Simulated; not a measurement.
# AsHS₂ (triplet): from a generated start to a stationary point

Where does this start of AsHS₂ (triplet) end when it is relaxed?

Method: UKS PBE0/def2-TZVP; program: unnamed code, Gaussian basis.

## (1) The system as given

4 atoms, charge 0, spin multiplicity 3.

Atoms are counted from 1 here; the program's logs count them from 0.

Bond lengths: As1–S2 2.154 Å, As1–S3 2.154 Å, As1–H4 1.504 Å. Angles: S2–As1–S3 97.3°, S2–As1–H4 99.6°, S3–As1–H4 99.6°.

The start was built by rule and, where that kept it together, relaxed with GFN2-xTB. Sticks and bond lists go by distance. No spin-orbit coupling is included. 

## (2) The run

Input file in.yaml:

```yaml
crystal:
  periodic: [false, false, false]
  atoms:
    - {symbol: As, position_ang: [-0.228628, -0.402082, -0.455204]}
    - {symbol: S, position_ang: [1.684329, -0.307850, 0.529361]}
    - {symbol: S, position_ang: [-1.122971, 1.294862, 0.523665]}
    - {symbol: H, position_ang: [-0.863869, -1.511950, 0.336663]}
basis:
  gaussian: {orbitals: def2-TZVP}
magnetization: {spin_polarized: true, initial_magnetization: 2}
hamiltonian: {xc: pbe0}
relax: {f_tol: 0.004, max_steps: 80}
```

The run is started by

```
$ dft run in.yaml --threads 1 --pin off --events-out ev --progress --plain --max-ram 2176MiB
```

Log:

```text
Functional definition: PBE0
  name "PBE0"
  cite "Adamo & Barone, J. Chem. Phys. 110, 6158 (1999) doi:10.1063/1.478522"
  cite "Perdew, Burke & Ernzerhof, Phys. Rev. Lett. 77, 3865 (1996) doi:10.1103/PhysRevLett.77.3865"
  parent pbe
  parameter a = 0.25
  parameter kappa = 0.804
  parameter beta = 0.06672455060314922
  exchange = (1 - a)*pbe_x(kappa = kappa, mu = beta*pi^2/3) + a*exact_x
  correlation = pbe_c(beta = beta)
1009 factors; their error is unknown
mean field evaluation 1: about -82511.6696 eV, gradient 1.4e1 eV
mean field evaluation 2: about -82510.7155 eV, gradient 2.1e1 eV
mean field evaluation 4: about -82512.6424 eV, gradient 1.1e0 eV
mean field evaluation 8: about -82512.7022 eV, gradient 1.7e-1 eV
mean field evaluation 16: about -82513.0048 eV, gradient 8.3e-3 eV
mean field evaluation 32: about -82513.0048 eV, gradient 1.5e-5 eV
mean field -82513.00481434 eV, -3032.2969976036 hartree, gradient 1.4e-5 eV, S^2 2.013417; 5 other end points of the search recorded, 0 dependent functions left out
the calculation of the forces begins
reference -82513.00483688 eV, -3032.2969984320 hartree; 34, 32 occupied and 94, 96 virtual orbitals, 1009 factors
relax step   1: F+E_penalty+E_count = -82513.00481434 eV  Δ(F+E_penalty+E_count) = +0.000e0 eV  max|allowed force component| = 3.976e-1 eV/Å  Δτ_max = 0.0000 Å  (120 SCF iters, accepted)
these checks for a lower state are left out or cut short: starts, cluster_reference, orbital_swaps, neighbouring_geometries, increment
1009 factors; their error is unknown
mean field -82513.02732075 eV, -3032.2978246989 hartree, gradient 9.1e-6 eV, S^2 2.013854; 0 other end points of the search recorded, 0 dependent functions left out
the calculation of the forces begins
reference -82513.02734372 eV, -3032.2978255431 hartree; 34, 32 occupied and 94, 96 virtual orbitals, 1009 factors
relax step   2: F+E_penalty+E_count = -82513.02732075 eV  Δ(F+E_penalty+E_count) = -2.251e-2 eV  max|allowed force component| = 2.092e-1 eV/Å  Δτ_max = 0.0712 Å  (70 SCF iters, accepted)
these checks for a lower state are left out or cut short: starts, cluster_reference, orbital_swaps, neighbouring_geometries, increment
1009 factors; their error is unknown
mean field evaluation 64: about -82513.0299 eV, gradient 7.6e-5 eV
mean field -82513.02994597 eV, -3032.2979211739 hartree, gradient 2.0e-5 eV, S^2 2.013766; 0 other end points of the search recorded, 0 dependent functions left out
the calculation of the forces begins
reference -82513.02996892 eV, -3032.2979220174 hartree; 34, 32 occupied and 94, 96 virtual orbitals, 1009 factors
relax step   3: F+E_penalty+E_count = -82513.02994597 eV  Δ(F+E_penalty+E_count) = -2.625e-3 eV  max|allowed force component| = 9.130e-2 eV/Å  Δτ_max = 0.0076 Å  (62 SCF iters, accepted)
these checks for a lower state are left out or cut short: starts, cluster_reference, orbital_swaps, neighbouring_geometries, increment
1009 factors; their error is unknown
mean field -82513.03058077 eV, -3032.2979445024 hartree, gradient 1.2e-5 eV, S^2 2.013760; 0 other end points of the search recorded, 0 dependent functions left out
the calculation of the forces begins
reference -82513.03060372 eV, -3032.2979453459 hartree; 34, 32 occupied and 94, 96 virtual orbitals, 1009 factors
relax step   4: F+E_penalty+E_count = -82513.03058077 eV  Δ(F+E_penalty+E_count) = -6.348e-4 eV  max|allowed force component| = 1.766e-2 eV/Å  Δτ_max = 0.0051 Å  (57 SCF iters, accepted)
these checks for a lower state are left out or cut short: starts, cluster_reference, orbital_swaps, neighbouring_geometries, increment
1009 factors; their error is unknown
mean field -82513.03060858 eV, -3032.2979455245 hartree, gradient 1.2e-5 eV, S^2 2.013815; 0 other end points of the search recorded, 0 dependent functions left out
the calculation of the forces begins
reference -82513.03063151 eV, -3032.2979463672 hartree; 34, 32 occupied and 94, 96 virtual orbitals, 1009 factors
relax step   5: F+E_penalty+E_count = -82513.03060858 eV  Δ(F+E_penalty+E_count) = -2.781e-5 eV  max|allowed force component| = 5.569e-3 eV/Å  Δτ_max = 0.0076 Å  (55 SCF iters, accepted)
these checks for a lower state are left out or cut short: starts, cluster_reference, orbital_swaps, neighbouring_geometries, increment
1009 factors; their error is unknown
mean field -82513.03063446 eV, -3032.2979464754 hartree, gradient 2.6e-5 eV, S^2 2.013796; 0 other end points of the search recorded, 0 dependent functions left out
the calculation of the forces begins
reference -82513.03065740 eV, -3032.2979473185 hartree; 34, 32 occupied and 94, 96 virtual orbitals, 1009 factors
relax step   6: F+E_penalty+E_count = -82513.03063446 eV  Δ(F+E_penalty+E_count) = -2.588e-5 eV  max|allowed force component| = 1.401e-3 eV/Å  Δτ_max = 0.0035 Å  (57 SCF iters, accepted)
1009 factors; their error is unknown
mean field evaluation 96: about -82512.7330 eV, gradient 1.0e-4 eV
mean field evaluation 128: about -82513.0306 eV, gradient 7.0e-5 eV
mean field -82513.03063446 eV, -3032.2979464754 hartree, gradient 2.2e-5 eV, S^2 2.013796; 4 other end points of the search recorded, 0 dependent functions left out
the calculation of the forces begins
reference -82513.03065740 eV, -3032.2979473185 hartree; 34, 32 occupied and 94, 96 virtual orbitals, 1009 factors
Total energy: -82513.03065740 eV, -3032.2979473185 hartree
Atom 0 at    -0.221204    -0.388855    -0.392286 Å, force    -0.000220    -0.000390    -0.001400 eV/Å
Atom 1 at     1.717024    -0.298927     0.511636 Å, force     0.000006    -0.000191     0.000449 eV/Å
Atom 2 at    -1.131854     1.327522     0.505856 Å, force    -0.000169    -0.000092     0.000449 eV/Å
Atom 3 at    -0.895105    -1.566760     0.309279 Å, force     0.000383     0.000673     0.000503 eV/Å
Dipole moment:    -0.153707    -0.269803    -0.160959 e Å
```

Run time: 70 s. Hardware: 1 thread of Intel Xeon Platinum 8488C, shared host; peak memory 0.42 GiB.

Relaxation path:

```
step  energy from step 1 (eV)  largest force component (eV/Å)
   1                   0.0000                          0.3976
   2                  -0.0225                          0.2092
   3                  -0.0251                          0.0913
   4                  -0.0258                          0.0177
   5                  -0.0258                          0.0056
   6                  -0.0258                          0.0014
```

Bonds that changed most:

| bond | before (Å) | after (Å) | change (Å) |
| --- | --- | --- | --- |
| As1–H4 | 1.504 | 1.528 | +0.024 |
| As1–S3 | 2.154 | 2.141 | -0.013 |
| As1–S2 | 2.154 | 2.141 | -0.013 |

Mulliken charges at the end point, from the report:

| atom | value (e) |
| --- | --- |
| As1 | 0.29 |
| S2 | -0.19 |
| S3 | -0.19 |
| H4 | 0.10 |

At the end: Bond lengths: As1–S2 2.141 Å, As1–S3 2.141 Å, As1–H4 1.528 Å. Angles: S2–As1–S3 100.0°, S2–As1–H4 103.8°, S3–As1–H4 103.8°.

## (3) Summary of results

| quantity | value |
| --- | --- |
| steps | 6 |
| energy gained | 0.026 eV |
| shift from the start (rms) | 0.054 Å |
| total energy | -82513.0307 eV |
| dipole moment | 1.68 D |
| ⟨S²⟩ | 2.014 |

The bonds of the start are those of the end. As1–H4 went from 1.504 to 1.528 Å. No vibrations were run, so this is a stationary point, not a proven minimum, and this spin need not be the ground state's.
